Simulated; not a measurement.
# C2H5F3Si: a short trajectory

Aim: follow C2H5F3Si for 20 steps with a Langevin thermostat (1500 K) and see how far bonds stretch and how energy moves between motion and potential.

The runs use an electronic-structure code, Gaussian basis; r2SCAN/def2-SVP.

## Step 1: Structure used throughout

The structure was relaxed beforehand with PBE0-D4/def2-TZVP.

SMILES `C[SiH2]C(F)(F)F`, 11 atoms, charge 0, spin multiplicity 1.

Atoms are counted from 1 here; the program's logs count them from 0.

Bond lengths: C1–Si2 1.859 Å, C1–H7 1.092 Å, C1–H8 1.092 Å, C1–H9 1.092 Å, Si2–C3 1.934 Å, Si2–H10 1.483 Å, Si2–H11 1.483 Å, C3–F4 1.349 Å, C3–F5 1.345 Å, C3–F6 1.349 Å. Angles: Si2–C1–H7 110.6°, Si2–C1–H8 110.6°, Si2–C1–H9 110.6°, H7–C1–H8 108.3°, H7–C1–H9 108.3°, H8–C1–H9 108.4°, C1–Si2–C3 108.3°, C1–Si2–H10 112.9°, C1–Si2–H11 112.9°, C3–Si2–H10 106.0°, C3–Si2–H11 106.0°, H10–Si2–H11 110.3°, Si2–C3–F4 111.8°, Si2–C3–F5 112.8°, Si2–C3–F6 111.8°, F4–C3–F5 106.8°, F4–C3–F6 106.5°, F5–C3–F6 106.7°.

## Step 2: Dynamics

in.yaml reads:

```yaml
crystal:
  periodic: [false, false, false]
  atoms:
    - {symbol: C, position_ang: [-0.349503, -1.159823, 1.051027]}
    - {symbol: Si, position_ang: [0.666749, -0.359064, -0.284474]}
    - {symbol: C, position_ang: [-0.163032, 1.324630, -0.749836]}
    - {symbol: F, position_ang: [-1.424984, 1.155787, -1.194779]}
    - {symbol: F, position_ang: [0.502619, 1.984658, -1.713676]}
    - {symbol: F, position_ang: [-0.238628, 2.156051, 0.309468]}
    - {symbol: H, position_ang: [0.087455, -2.116593, 1.345262]}
    - {symbol: H, position_ang: [-1.368048, -1.341872, 0.702084]}
    - {symbol: H, position_ang: [-0.396661, -0.519374, 1.934167]}
    - {symbol: H, position_ang: [2.043117, -0.026976, 0.157419]}
    - {symbol: H, position_ang: [0.706214, -1.154325, -1.535861]}
basis:
  gaussian: {orbitals: def2-SVP}
hamiltonian: {xc: {name: r2SCAN}}
md: {timestep: 1 fs, n_steps: 20, ensemble: nvt_langevin, temperature: 1500, initial_velocities: maxwell_boltzmann, friction: 0.01, seed: 368}
```

Started as:

```bash
> dft run in.yaml --threads 4 --pin off --events-out ev --progress --plain --max-ram 10444MiB
```

The log of the run:

```text
Functional definition: r2SCAN
  name "r2SCAN"
  cite "Furness, Kaplan, Ning, Perdew & Sun, J. Phys. Chem. Lett. 11, 8208 (2020) doi:10.1021/acs.jpclett.0c02405"
  cite "Furness, Kaplan, Ning, Perdew & Sun, J. Phys. Chem. Lett. 11, 9248 (2020) doi:10.1021/acs.jpclett.0c03077"
  parent r2scan
  parameter k0 = 0.174
  parameter k1 = 0.065
  parameter a1 = 4.9479
  exchange = r2scan_x(k0 = k0, k1 = k1, a1 = a1)
  correlation = r2scan_c
1246 factors; their error is unknown
mean field evaluation 1: about -18162.2014 eV, gradient 5.4e1 eV
mean field evaluation 2: about -18156.7686 eV, gradient 7.1e1 eV
mean field evaluation 4: about -18168.3085 eV, gradient 3.4e0 eV
mean field evaluation 8: about -18168.3378 eV, gradient 8.5e-2 eV
mean field evaluation 16: about -18168.2498 eV, gradient 4.9e-5 eV
mean field -18168.24979481 eV, -667.6708650773 hartree, gradient 4.9e-5 eV, S^2 0.000000; 0 other end points of the search recorded, 0 dependent functions left out
the calculation of the forces begins
reference -18168.24980286 eV, -667.6708653731 hartree; 29, 29 occupied and 84, 84 virtual orbitals, 1246 factors
md step     0: t =     0.00 fs  T =  1363.6 K  F+E_penalty+E_count = -18168.24979481 eV  E_kin = 1.938900 eV  (27 SCF iters)
these checks for a lower state are left out or cut short: starts, cluster_reference, orbital_swaps, neighbouring_geometries, increment
1246 factors; their error is unknown
mean field -18168.19433504 eV, -667.6688269682 hartree, gradient 2.0e-5 eV, S^2 0.000000; 0 other end points of the search recorded, 0 dependent functions left out
the calculation of the forces begins
reference -18168.19434312 eV, -667.6688272653 hartree; 29, 29 occupied and 84, 84 virtual orbitals, 1246 factors
md step     1: t =     1.00 fs  T =  1370.0 K  F+E_penalty+E_count = -18168.19433504 eV  E_kin = 1.947897 eV  (29 SCF iters)
these checks for a lower state are left out or cut short: starts, cluster_reference, orbital_swaps, neighbouring_geometries, increment
1246 factors; their error is unknown
mean field -18168.03470673 eV, -667.6629607361 hartree, gradient 2.1e-5 eV, S^2 0.000000; 0 other end points of the search recorded, 0 dependent functions left out
the calculation of the forces begins
reference -18168.03471486 eV, -667.6629610349 hartree; 29, 29 occupied and 84, 84 virtual orbitals, 1246 factors
md step     2: t =     2.00 fs  T =  1361.6 K  F+E_penalty+E_count = -18168.03470673 eV  E_kin = 1.935955 eV  (29 SCF iters)
these checks for a lower state are left out or cut short: starts, cluster_reference, orbital_swaps, neighbouring_geometries, increment
1246 factors; their error is unknown
mean field evaluation 32: about -18167.8789 eV, gradient 3.3e0 eV
mean field -18167.82452038 eV, -667.6552365303 hartree, gradient 2.2e-5 eV, S^2 0.000000; 0 other end points of the search recorded, 0 dependent functions left out
the calculation of the forces begins
reference -18167.82452854 eV, -667.6552368302 hartree; 29, 29 occupied and 84, 84 virtual orbitals, 1246 factors
md step     3: t =     3.00 fs  T =  1185.4 K  F+E_penalty+E_count = -18167.82452038 eV  E_kin = 1.685459 eV  (29 SCF iters)
these checks for a lower state are left out or cut short: starts, cluster_reference, orbital_swaps, neighbouring_geometries, increment
1246 factors; their error is unknown
mean field -18167.62195204 eV, -667.6477922809 hartree, gradient 2.4e-5 eV, S^2 0.000000; 0 other end points of the search recorded, 0 dependent functions left out
the calculation of the forces begins
reference -18167.62196020 eV, -667.6477925809 hartree; 29, 29 occupied and 84, 84 virtual orbitals, 1246 factors
md step     4: t =     4.00 fs  T =   916.0 K  F+E_penalty+E_count = -18167.62195204 eV  E_kin = 1.302465 eV  (30 SCF iters)
these checks for a lower state are left out or cut short: starts, cluster_reference, orbital_swaps, neighbouring_geometries, increment
1246 factors; their error is unknown
mean field -18167.47401691 eV, -667.6423557652 hartree, gradient 2.4e-5 eV, S^2 0.000000; 0 other end points of the search recorded, 0 dependent functions left out
the calculation of the forces begins
reference -18167.47402504 eV, -667.6423560642 hartree; 29, 29 occupied and 84, 84 virtual orbitals, 1246 factors
md step     5: t =     5.00 fs  T =   786.3 K  F+E_penalty+E_count = -18167.47401691 eV  E_kin = 1.117992 eV  (30 SCF iters)
these checks for a lower state are left out or cut short: starts, cluster_reference, orbital_swaps, neighbouring_geometries, increment
1246 factors; their error is unknown
mean field -18167.39725003 eV, -667.6395346345 hartree, gradient 2.5e-5 eV, S^2 0.000000; 0 other end points of the search recorded, 0 dependent functions left out
the calculation of the forces begins
reference -18167.39725810 eV, -667.6395349312 hartree; 29, 29 occupied and 84, 84 virtual orbitals, 1246 factors
md step     6: t =     6.00 fs  T =   753.1 K  F+E_penalty+E_count = -18167.39725003 eV  E_kin = 1.070800 eV  (30 SCF iters)
these checks for a lower state are left out or cut short: starts, cluster_reference, orbital_swaps, neighbouring_geometries, increment
1246 factors; their error is unknown
mean field evaluation 64: about -18167.3556 eV, gradient 7.4e-4 eV
mean field -18167.35563146 eV, -667.6380051801 hartree, gradient 2.6e-5 eV, S^2 0.000000; 0 other end points of the search recorded, 0 dependent functions left out
the calculation of the forces begins
reference -18167.35563946 eV, -667.6380054741 hartree; 29, 29 occupied and 84, 84 virtual orbitals, 1246 factors
md step     7: t =     7.00 fs  T =   817.1 K  F+E_penalty+E_count = -18167.35563146 eV  E_kin = 1.161742 eV  (30 SCF iters)
these checks for a lower state are left out or cut short: starts, cluster_reference, orbital_swaps, neighbouring_geometries, increment
1246 factors; their error is unknown
mean field -18167.29736332 eV, -667.6358638657 hartree, gradient 2.7e-5 eV, S^2 0.000000; 0 other end points of the search recorded, 0 dependent functions left out
the calculation of the forces begins
reference -18167.29737127 eV, -667.6358641578 hartree; 29, 29 occupied and 84, 84 virtual orbitals, 1246 factors
md step     8: t =     8.00 fs  T =   841.8 K  F+E_penalty+E_count = -18167.29736332 eV  E_kin = 1.196941 eV  (30 SCF iters)
these checks for a lower state are left out or cut short: starts, cluster_reference, orbital_swaps, neighbouring_geometries, increment
1246 factors; their error is unknown
mean field -18167.19578146 eV, -667.6321308010 hartree, gradient 6.6e-6 eV, S^2 0.000000; 0 other end points of the search recorded, 0 dependent functions left out
the calculation of the forces begins
reference -18167.19578938 eV, -667.6321310921 hartree; 29, 29 occupied and 84, 84 virtual orbitals, 1246 factors
md step     9: t =     9.00 fs  T =   864.7 K  F+E_penalty+E_count = -18167.19578146 eV  E_kin = 1.229501 eV  (31 SCF iters)
these checks for a lower state are left out or cut short: starts, cluster_reference, orbital_swaps, neighbouring_geometries, increment
1246 factors; their error is unknown
mean field -18167.13035267 eV, -667.6297263373 hartree, gradient 6.7e-6 eV, S^2 0.000000; 0 other end points of the search recorded, 0 dependent functions left out
the calculation of the forces begins
reference -18167.13036058 eV, -667.6297266282 hartree; 29, 29 occupied and 84, 84 virtual orbitals, 1246 factors
md step    10: t =    10.00 fs  T =   801.3 K  F+E_penalty+E_count = -18167.13035267 eV  E_kin = 1.139312 eV  (31 SCF iters)
these checks for a lower state are left out or cut short: starts, cluster_reference, orbital_swaps, neighbouring_geometries, increment
1246 factors; their error is unknown
mean field -18167.21329293 eV, -667.6327743356 hartree, gradient 2.7e-5 eV, S^2 0.000000; 0 other end points of the search recorded, 0 dependent functions left out
the calculation of the forces begins
reference -18167.21330086 eV, -667.6327746271 hartree; 29, 29 occupied and 84, 84 virtual orbitals, 1246 factors
md step    11: t =    11.00 fs  T =   918.9 K  F+E_penalty+E_count = -18167.21329293 eV  E_kin = 1.306581 eV  (30 SCF iters)
these checks for a lower state are left out or cut short: starts, cluster_reference, orbital_swaps, neighbouring_geometries, increment
1246 factors; their error is unknown
mean field evaluation 96: about -18167.4466 eV, gradient 2.3e-2 eV
mean field -18167.36113061 eV, -667.6382072704 hartree, gradient 2.5e-5 eV, S^2 0.000000; 0 other end points of the search recorded, 0 dependent functions left out
the calculation of the forces begins
reference -18167.36113859 eV, -667.6382075635 hartree; 29, 29 occupied and 84, 84 virtual orbitals, 1246 factors
md step    12: t =    12.00 fs  T =   996.5 K  F+E_penalty+E_count = -18167.36113061 eV  E_kin = 1.416834 eV  (30 SCF iters)
these checks for a lower state are left out or cut short: starts, cluster_reference, orbital_swaps, neighbouring_geometries, increment
1246 factors; their error is unknown
mean field -18167.45062248 eV, -667.6414960359 hartree, gradient 2.4e-5 eV, S^2 0.000000; 0 other end points of the search recorded, 0 dependent functions left out
the calculation of the forces begins
reference -18167.45063051 eV, -667.6414963309 hartree; 29, 29 occupied and 84, 84 virtual orbitals, 1246 factors
md step    13: t =    13.00 fs  T =  1153.8 K  F+E_penalty+E_count = -18167.45062248 eV  E_kin = 1.640562 eV  (30 SCF iters)
these checks for a lower state are left out or cut short: starts, cluster_reference, orbital_swaps, neighbouring_geometries, increment
1246 factors; their error is unknown
mean field -18167.46231172 eV, -667.6419256073 hartree, gradient 2.4e-5 eV, S^2 0.000000; 0 other end points of the search recorded, 0 dependent functions left out
the calculation of the forces begins
reference -18167.46231980 eV, -667.6419259044 hartree; 29, 29 occupied and 84, 84 virtual orbitals, 1246 factors
md step    14: t =    14.00 fs  T =  1294.7 K  F+E_penalty+E_count = -18167.46231172 eV  E_kin = 1.840925 eV  (29 SCF iters)
these checks for a lower state are left out or cut short: starts, cluster_reference, orbital_swaps, neighbouring_geometries, increment
1246 factors; their error is unknown
mean field -18167.43119806 eV, -667.6407822014 hartree, gradient 2.3e-5 eV, S^2 0.000000; 0 other end points of the search recorded, 0 dependent functions left out
the calculation of the forces begins
reference -18167.43120619 eV, -667.6407825004 hartree; 29, 29 occupied and 84, 84 virtual orbitals, 1246 factors
md step    15: t =    15.00 fs  T =  1172.7 K  F+E_penalty+E_count = -18167.43119806 eV  E_kin = 1.667385 eV  (29 SCF iters)
these checks for a lower state are left out or cut short: starts, cluster_reference, orbital_swaps, neighbouring_geometries, increment
1246 factors; their error is unknown
mean field evaluation 128: about -18167.4042 eV, gradient 2.2e-5 eV
mean field -18167.40422916 eV, -667.6397911127 hartree, gradient 2.2e-5 eV, S^2 0.000000; 0 other end points of the search recorded, 0 dependent functions left out
the calculation of the forces begins
reference -18167.40423734 eV, -667.6397914133 hartree; 29, 29 occupied and 84, 84 virtual orbitals, 1246 factors
md step    16: t =    16.00 fs  T =  1143.0 K  F+E_penalty+E_count = -18167.40422916 eV  E_kin = 1.625161 eV  (29 SCF iters)
these checks for a lower state are left out or cut short: starts, cluster_reference, orbital_swaps, neighbouring_geometries, increment
1246 factors; their error is unknown
mean field -18167.41266805 eV, -667.6401012362 hartree, gradient 2.1e-5 eV, S^2 0.000000; 0 other end points of the search recorded, 0 dependent functions left out
the calculation of the forces begins
reference -18167.41267626 eV, -667.6401015379 hartree; 29, 29 occupied and 84, 84 virtual orbitals, 1246 factors
md step    17: t =    17.00 fs  T =  1185.9 K  F+E_penalty+E_count = -18167.41266805 eV  E_kin = 1.686145 eV  (30 SCF iters)
these checks for a lower state are left out or cut short: starts, cluster_reference, orbital_swaps, neighbouring_geometries, increment
1246 factors; their error is unknown
mean field -18167.42324771 eV, -667.6404900314 hartree, gradient 2.2e-5 eV, S^2 0.000000; 0 other end points of the search recorded, 0 dependent functions left out
the calculation of the forces begins
reference -18167.42325594 eV, -667.6404903340 hartree; 29, 29 occupied and 84, 84 virtual orbitals, 1246 factors
1246 factors; their error is unknown
mean field evaluation 160: about -18167.4232 eV, gradient 8.1e-4 eV
mean field -18167.42324771 eV, -667.6404900314 hartree, gradient 2.2e-5 eV, S^2 0.000000; 1 other end points of the search recorded, 0 dependent functions left out
the calculation of the forces begins
reference -18167.42325594 eV, -667.6404903340 hartree; 29, 29 occupied and 84, 84 virtual orbitals, 1246 factors
md step    18: t =    18.00 fs  T =  1187.2 K  F+E_penalty+E_count = -18167.42324771 eV  E_kin = 1.688055 eV  (29 SCF iters)
these checks for a lower state are left out or cut short: starts, cluster_reference, orbital_swaps, neighbouring_geometries, increment
1246 factors; their error is unknown
mean field -18167.43905118 eV, -667.6410707982 hartree, gradient 2.3e-5 eV, S^2 0.000000; 0 other end points of the search recorded, 0 dependent functions left out
the calculation of the forces begins
reference -18167.43905943 eV, -667.6410711016 hartree; 29, 29 occupied and 84, 84 virtual orbitals, 1246 factors
md step    19: t =    19.00 fs  T =  1116.6 K  F+E_penalty+E_count = -18167.43905118 eV  E_kin = 1.587587 eV  (28 SCF iters)
these checks for a lower state are left out or cut short: starts, cluster_reference, orbital_swaps, neighbouring_geometries, increment
1246 factors; their error is unknown
mean field -18167.48461758 eV, -667.6427453326 hartree, gradient 2.3e-5 eV, S^2 0.000000; 0 other end points of the search recorded, 0 dependent functions left out
the calculation of the forces begins
reference -18167.48462585 eV, -667.6427456365 hartree; 29, 29 occupied and 84, 84 virtual orbitals, 1246 factors
1246 factors; their error is unknown
mean field evaluation 192: about -18167.4846 eV, gradient 2.9e-3 eV
mean field -18167.48461758 eV, -667.6427453326 hartree, gradient 2.3e-5 eV, S^2 0.000000; 1 other end points of the search recorded, 0 dependent functions left out
the calculation of the forces begins
reference -18167.48462585 eV, -667.6427456365 hartree; 29, 29 occupied and 84, 84 virtual orbitals, 1246 factors
md step    20: t =    20.00 fs  T =  1211.8 K  F+E_penalty+E_count = -18167.48461758 eV  E_kin = 1.723005 eV  (30 SCF iters)
Total energy: -18167.48462585 eV, -667.6427456365 hartree
Atom 0 at    -0.506008    -1.279928     0.926750 Å, force    -0.844782    -2.151641    -0.380906 eV/Å
Atom 1 at     0.603958    -0.415380    -0.354368 Å, force    -0.378516     1.100877     0.233686 eV/Å
Atom 2 at    -0.092893     1.438795    -0.702002 Å, force    -0.194708    -4.657256    -0.954410 eV/Å
Atom 3 at    -1.279299     1.267932    -1.349475 Å, force    -0.330628     0.561947    -0.424492 eV/Å
Atom 4 at     0.714745     2.116155    -1.497157 Å, force     0.274761     1.362669     0.050023 eV/Å
Atom 5 at    -0.379442     2.000889     0.437612 Å, force     0.181406     1.747204     1.139990 eV/Å
Atom 6 at    -0.049229    -2.308980     1.054079 Å, force    -0.186814     0.705114    -0.035375 eV/Å
Atom 7 at    -1.620993    -1.507964     1.015889 Å, force     1.005290     0.553449    -1.166221 eV/Å
Atom 8 at    -0.341405    -0.803422     1.870825 Å, force     0.599593     0.764012     0.921093 eV/Å
Atom 9 at     1.753536    -0.078891     0.532592 Å, force     0.400030    -0.222555    -0.237392 eV/Å
Atom 10 at     1.068443    -1.069376    -1.676882 Å, force    -0.525632     0.236181     0.854006 eV/Å
Dipole moment:     0.068082    -0.379284     0.179936 e Å
```

Run time: 47 s. Hardware: 4 threads of Arm Neoverse V1, shared host.

## Step 3: The trajectory

One row in 1; energies are counted from the first frame:

```
time (fs)  T (K)  potential (meV)  Si2–H11 (Å)
      0.0   1364              0.0        1.483
      1.0   1370             55.5        1.513
      2.0   1362            215.1        1.543
      3.0   1185            425.3        1.563
      4.0    916            627.8        1.569
      5.0    786            775.8        1.556
      6.0    753            852.5        1.521
      7.0    817            894.2        1.479
      8.0    842            952.4        1.443
      9.0    865           1054.0        1.413
     10.0    801           1119.4        1.397
     11.0    919           1036.5        1.405
     12.0    996            888.7        1.437
     13.0   1154            799.2        1.484
     14.0   1295            787.5        1.534
     15.0   1173            818.6        1.575
     16.0   1143            845.6        1.602
     17.0   1186            837.1        1.615
     18.0   1187            826.5        1.610
     19.0   1117            810.7        1.586
     20.0   1212            765.2        1.547
```

Positions (Å) and forces (eV/Å) at 20.0 fs:

```xyz
11

C    -0.506   -1.280    0.927   -0.845   -2.152   -0.381
Si    0.604   -0.415   -0.354   -0.379    1.101    0.234
C    -0.093    1.439   -0.702   -0.195   -4.657   -0.954
F    -1.279    1.268   -1.349   -0.331    0.562   -0.424
F     0.715    2.116   -1.497    0.275    1.363    0.050
F    -0.379    2.001    0.438    0.181    1.747    1.140
H    -0.049   -2.309    1.054   -0.187    0.705   -0.035
H    -1.621   -1.508    1.016    1.005    0.553   -1.166
H    -0.341   -0.803    1.871    0.600    0.764    0.921
H     1.754   -0.079    0.533    0.400   -0.223   -0.237
H     1.068   -1.069   -1.677   -0.526    0.236    0.854
```

## Step 4: Outcome

| quantity | value |
| --- | --- |
| length | 20 steps of 1.0 fs |
| temperature, first and last frame | 1364, 1212 K |
| temperature, second half | mean 1107 K, from 801 to 1295 K |
| swing of the potential | 1119 meV |
| range of Si2–H11 | 1.397 to 1.615 Å |

What this shows: From 1364 K at the start the temperature swings between 753 and 1370 K: with 11 atoms it has no steady value yet; starting near a minimum, about half of the kinetic energy flows into the potential. Si2–H11 swings most, by 0.22 Å; no bond breaks. A run of 20 fs gives no averages.
